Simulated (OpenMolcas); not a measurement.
# Au⁶⁺ among point charges: CASSCF and CASPT2 levels and susceptibility, part 2 of 2

How does a field of 6 point charges split the states of Au⁶⁺, and what χT follows?

OpenMolcas 26.06; ANO-RCC-VDZP, DKH2, active space 5 electrons in 5 orbitals (5d), orbitals: per spin and parity. Surroundings: 6 point charges of -1.7 e arranged as an octahedron (Oh), 2.07 Å from the ion.

### 7 CASPT2: IPEA 0.25, imaginary shift 0.1 (closed shells correlated: 5s 5p)

Contents of a.inp:

```
>>> COPY JOB001 $Project.JobIph
&CASPT2
Multistate=1 1
Frozen=14 16
IPEA=0.25
Imaginary=0.1
MaxIter=60
WThr=0.0 0.3 0.05
PrWF=0.5
NoMix
>>> COPY JOB002 $Project.JobIph
&CASPT2
Multistate=24 1 2 3 4 5 6 7 8 9 10 11 12 13 14 15 16 17 18 19 20 21 22
23 24
NoMult
Frozen=14 16
IPEA=0.25
Imaginary=0.1
MaxIter=60
WThr=0.0 0.3 0.05
PrWF=0.5
NoMix
>>> COPY JOB003 $Project.JobIph
&CASPT2
Multistate=75 1 2 3 4 5 6 7 8 9 10 11 12 13 14 15 16 17 18 19 20 21 22
23 24 25 26 27 28 29 30 31 32 33 34 35 36 37 38 39 40 41 42 43 44 45 46
47 48 49 50 51 52 53 54 55 56 57 58 59 60 61 62 63 64 65 66 67 68 69 70
71 72 73 74 75
NoMult
Frozen=14 16
IPEA=0.25
Imaginary=0.1
MaxIter=60
WThr=0.0 0.3 0.05
PrWF=0.5
NoMix
```

Log:

```text
Orbital specifications:
      -----------------------

      Symmetry species                           1   2
                                                ag  au
      Frozen orbitals                           14  16
      Inactive orbitals                          1   3
      Active orbitals                            5   0
      Secondary orbitals                         7  13
      Deleted orbitals                           0   0
      Number of basis functions                 27  32
Type of calculation                        SS-CASPT2
      Fock operator                              state-specific
      IPEA shift                                 0.25
      Real shift                                 0.00
      Imaginary shift                            0.10
      The input orbitals will be transformed to quasi-canonical
Reference energy:      -19000.5890844806
      E2 (Non-variational):      -0.1462692652
      Shift correction:          -0.0000507800
      E2 (Variational):          -0.1463200453
      Total energy:          -19000.7354045259
      Residual norm:              0.0000005389
      Reference weight:           0.97410
      Contributions to the CASPT2 correlation energy
      Active & Virtual Only:         -0.0314601046
      One Inactive Excited:          -0.0776963429
      Two Inactive Excited:          -0.0371128177
::    CASPT2 Root  1     Total energy: -19000.73540453
Orbital specifications:
      -----------------------

      Symmetry species                           1   2
                                                ag  au
      Frozen orbitals                           14  16
      Inactive orbitals                          1   3
      Active orbitals                            5   0
      Secondary orbitals                         7  13
      Deleted orbitals                           0   0
      Number of basis functions                 27  32
Type of calculation                        SS-CASPT2
      Fock operator                              state-specific
      IPEA shift                                 0.25
      Real shift                                 0.00
      Imaginary shift                            0.10
      The input orbitals will be transformed to quasi-canonical
Reference energy:      -19000.4514416470
      E2 (Non-variational):      -0.1537129502
      Shift correction:          -0.0000575234
      E2 (Variational):          -0.1537704736
      Total energy:          -19000.6052121207
      Residual norm:              0.0000002438
      Reference weight:           0.97247
      Contributions to the CASPT2 correlation energy
      Active & Virtual Only:         -0.0345237516
      One Inactive Excited:          -0.0804992019
      Two Inactive Excited:          -0.0386899967
Reference energy:      -19000.4514416470
      E2 (Non-variational):      -0.1540778299
      Shift correction:          -0.0000577520
      E2 (Variational):          -0.1541355819
      Total energy:          -19000.6055772289
      Residual norm:              0.0000002336
      Reference weight:           0.97233
      Contributions to the CASPT2 correlation energy
      Active & Virtual Only:         -0.0346692459
      One Inactive Excited:          -0.0806673403
      Two Inactive Excited:          -0.0387412438
::    CASPT2 Root  1     Total energy: -19000.60521212
::    CASPT2 Root  2     Total energy: -19000.60557723
::    CASPT2 Root  3     Total energy: -19000.60527583
::    CASPT2 Root  4     Total energy: -19000.59825040
::    CASPT2 Root  5     Total energy: -19000.59827041
::    CASPT2 Root  6     Total energy: -19000.59826989
::    CASPT2 Root  7     Total energy: -19000.59639448
::    CASPT2 Root  8     Total energy: -19000.59642733
::    CASPT2 Root  9     Total energy: -19000.59580274
::    CASPT2 Root 10     Total energy: -19000.57239064
::    CASPT2 Root 11     Total energy: -19000.57240873
::    CASPT2 Root 12     Total energy: -19000.57235239
::    CASPT2 Root 13     Total energy: -19000.56946545
::    CASPT2 Root 14     Total energy: -19000.56945524
::    CASPT2 Root 15     Total energy: -19000.56769856
::    CASPT2 Root 16     Total energy: -19000.56783251
::    CASPT2 Root 17     Total energy: -19000.56768354
::    CASPT2 Root 18     Total energy: -19000.50848988
::    CASPT2 Root 19     Total energy: -19000.50851642
::    CASPT2 Root 20     Total energy: -19000.50854681
::    CASPT2 Root 21     Total energy: -19000.50775982
::    CASPT2 Root 22     Total energy: -19000.50310797
::    CASPT2 Root 23     Total energy: -19000.50306440
::    CASPT2 Root 24     Total energy: -19000.50322573
Orbital specifications:
      -----------------------

      Symmetry species                           1   2
                                                ag  au
      Frozen orbitals                           14  16
      Inactive orbitals                          1   3
      Active orbitals                            5   0
      Secondary orbitals                         7  13
      Deleted orbitals                           0   0
      Number of basis functions                 27  32
Type of calculation                        SS-CASPT2
      Fock operator                              state-specific
      IPEA shift                                 0.25
      Real shift                                 0.00
      Imaginary shift                            0.10
      The input orbitals will be transformed to quasi-canonical
Reference energy:      -19000.3915173985
      E2 (Non-variational):      -0.1532397558
      Shift correction:          -0.0000542097
      E2 (Variational):          -0.1532939655
      Total energy:          -19000.5448113640
      Residual norm:              0.0000001305
      Reference weight:           0.97289
      Contributions to the CASPT2 correlation energy
      Active & Virtual Only:         -0.0328140580
      One Inactive Excited:          -0.0850356672
      Two Inactive Excited:          -0.0353900306
Reference energy:      -19000.3915173984
      E2 (Non-variational):      -0.1532395704
      Shift correction:          -0.0000542434
      E2 (Variational):          -0.1532938138
      Total energy:          -19000.5448112123
      Residual norm:              0.0000001303
      Reference weight:           0.97289
      Contributions to the CASPT2 correlation energy
      Active & Virtual Only:         -0.0328061178
      One Inactive Excited:          -0.0850434258
      Two Inactive Excited:          -0.0353900269
::    CASPT2 Root  1     Total energy: -19000.54481136
::    CASPT2 Root  2     Total energy: -19000.54481121
::    CASPT2 Root  3     Total energy: -19000.54472140
::    CASPT2 Root  4     Total energy: -19000.53981237
::    CASPT2 Root  5     Total energy: -19000.53806548
::    CASPT2 Root  6     Total energy: -19000.53833126
::    CASPT2 Root  7     Total energy: -19000.53835682
::    CASPT2 Root  8     Total energy: -19000.53625270
::    CASPT2 Root  9     Total energy: -19000.53625553
::    CASPT2 Root 10     Total energy: -19000.53625087
::    CASPT2 Root 11     Total energy: -19000.53382719
::    CASPT2 Root 12     Total energy: -19000.53388137
::    CASPT2 Root 13     Total energy: -19000.53152937
::    CASPT2 Root 14     Total energy: -19000.52408149
::    CASPT2 Root 15     Total energy: -19000.52416462
::    CASPT2 Root 16     Total energy: -19000.52405452
::    CASPT2 Root 17     Total energy: -19000.51883737
::    CASPT2 Root 18     Total energy: -19000.51884137
::    CASPT2 Root 19     Total energy: -19000.51102280
::    CASPT2 Root 20     Total energy: -19000.51102698
::    CASPT2 Root 21     Total energy: -19000.51094471
::    CASPT2 Root 22     Total energy: -19000.50339967
::    CASPT2 Root 23     Total energy: -19000.50347227
::    CASPT2 Root 24     Total energy: -19000.50347476
::    CASPT2 Root 25     Total energy: -19000.50114434
::    CASPT2 Root 26     Total energy: -19000.49305998
::    CASPT2 Root 27     Total energy: -19000.49305611
::    CASPT2 Root 28     Total energy: -19000.49319504
::    CASPT2 Root 29     Total energy: -19000.49325929
::    CASPT2 Root 30     Total energy: -19000.49315220
```

This run: 6.7 s of run time, 1 thread, shared host.

SS-CASPT2: lowest energy less the reference's lowest, -0.1463 hartree; reference weights 0.967 to 0.974.

Spin-free states, with their symmetry labels:

```csv
state,degeneracy,E (cm-1),free-ion L (%)
6A1,1,0,S (100)
4T1,3,28543,G (80)
4T2,3,30099,G (98)
4E,2,30506,G (100)
4A1,1,30639,G (100)
4T2,3,35779,D (96)
4E,2,36421,D (100)
4T1,3,36799,P (81)
2T2,3,41837,I (73)
2A2,1,42928,I (86)
2T1,3,43270,I (89)
2T2,3,43709,I (91)
2E,2,44235,I (97)
2A1,1,44745,I (100)
2T2,3,46376,D (53)
2E,2,47531,D (81)
2T1,3,49252,F (74)
4T1,3,49796,F (99)
4A2,1,49962,F (100)
2T2,3,50908,F (32)
4T2,3,50978,F (95)
2A2,1,51414,F (86)
2E,2,53156,G (60)
2T1,3,53179,H (75)
```

With spin-orbit coupling:

| E (cm-1) | Degeneracy | Label | 2S+1 | g |
| --- | --- | --- | --- | --- |
| 0 | 2 | Γ7 | 6 | 3.12 3.12 3.12 |
| 190 | 4 | Γ8 | 6 |  |
| 18480 | 2 | Γ7 | 4 | 1.92 1.92 1.92 |
| 20850 | 4 | Γ8 | 4 |  |
| 28780 | 2 | Γ7 | 4 | 3.24 3.24 3.24 |
| 28860 | 4 | Γ8 | 4 |  |
| 29190 | 2 | Γ6 | 4 | 2.20 2.20 2.20 |
| 29210 | 4 | Γ8 | 4 |  |
| 31060 | 2 | Γ7 | 4 | 4.02 4.02 4.02 |
| 31250 | 4 | Γ8 | 4 |  |
| 31770 | 2 | Γ6 | 4 | 4.32 4.32 4.32 |
| 31890 | 4 | Γ8 | 4 |  |
| 32240 | 4 | Γ8 | 4 |  |
| 32950 | 2 | Γ6 | 4 | 3.32 3.32 3.32 |
| 33210 | 4 | Γ8 | 4 |  |
| 33640 | 4 | Γ8 | 4 |  |
| 34110 | 2 | Γ7 | 4 | 1.99 1.99 1.99 |
| 36750 | 2 | Γ6 | 4 | 2.08 2.08 2.08 |
| 39480 | 2 | Γ6 | 4 | 2.79 2.79 2.79 |
| 40430 | 4 | Γ8 | 4 |  |
| 41860 | 2 | Γ7 | 4 | 1.43 1.43 1.43 |
| 42920 | 4 | Γ8 | 4 |  |
| 43420 | 2 | Γ7 | 4 | 0.36 0.36 0.36 |
| 46240 | 4 | Γ8 | 2 |  |

Powder χT (cm³ K/mol): 0.96 at 2 K, 1.02 at 5 K, 1.13 at 10 K, 1.35 at 20 K, 2.00 at 50 K, 2.88 at 100 K, 3.33 at 150 K, 3.55 at 200 K, 3.66 at 250 K, 3.72 at 300 K.

A ligand-field fit to the states below 45000 cm-1 gives 10Dq = 3348 cm-1, B = 887 cm-1 and C = 4325 cm-1 (C/B = 4.88), with a deviation of 327 cm-1.

### 8 The methods side by side

A. CASSCF
B. SS-CASPT2, IPEA 0.25, imaginary shift 0.1 (closed shells correlated: 5s 5p)

```csv
method,ground state,first gap with spin-orbit (cm-1),χT at 300 K
A,6A1,160.7,3.84
B,6A1,188.5,3.72
```

### 9 What came out

This closing draws on all 2 parts.

```
                 quantity                                                                        value
                   method  SS-CASPT2, IPEA 0.25, imaginary shift 0.1 (closed shells correlated: 5s 5p)
   spin-free ground state                                              6A1, 1-fold in its orbital part
             lowest level                                              2-fold Γ7, g = 3.12, 3.12, 3.12
               next level                                                                   188.5 cm⁻¹
              χT at 300 K                                                               3.72 cm³ K/mol
effective moment at 300 K                                                                      5.46 μB
```

Cost by method:

```csv
method,time of its own steps,time with the reference
A. CASSCF,23 s,23 s
"B. SS-CASPT2, IPEA 0.25, imaginary shift 0.1, +5s 5p",6.7 s,30 s
```

Times are of one thread on a shared host.

What this shows: The spin-free ground state (6A1) comes to 100 % from free-ion S terms and keeps the highest spin of the shell. χT at 300 K is 3.72, against 4.39 cm³ K/mol for the spin alone, so spin-orbit coupling lowers it. An active space of the d shell alone favours high spin; real ions in strong fields can be low spin. A ligand-field fit to the states below 45000 cm-1 gives 10Dq = 3348 cm-1, B = 887 cm-1 and C = 4325 cm-1 (C/B = 4.88), with a deviation of 327 cm-1. CASPT2 does not keep the components of a term degenerate, and the means are used. The field of point charges can differ much from that of real complexes. With metal d orbitals alone active, the gaps between spin states are rough; where two lie within a few thousand cm-1, their order is open. Point charges carry no covalency, so the field is a model and not that of real ligands.

Run times: of two timed runs behind this, the shorter took 6.7 s of wall time and the longer 23 s, on one thread (processor not recorded). Launch command: `OMP_NUM_THREADS=1 MOLCAS_MEM=1689 MOLCAS_PROJECT=a pymolcas a.inp > a.log`.
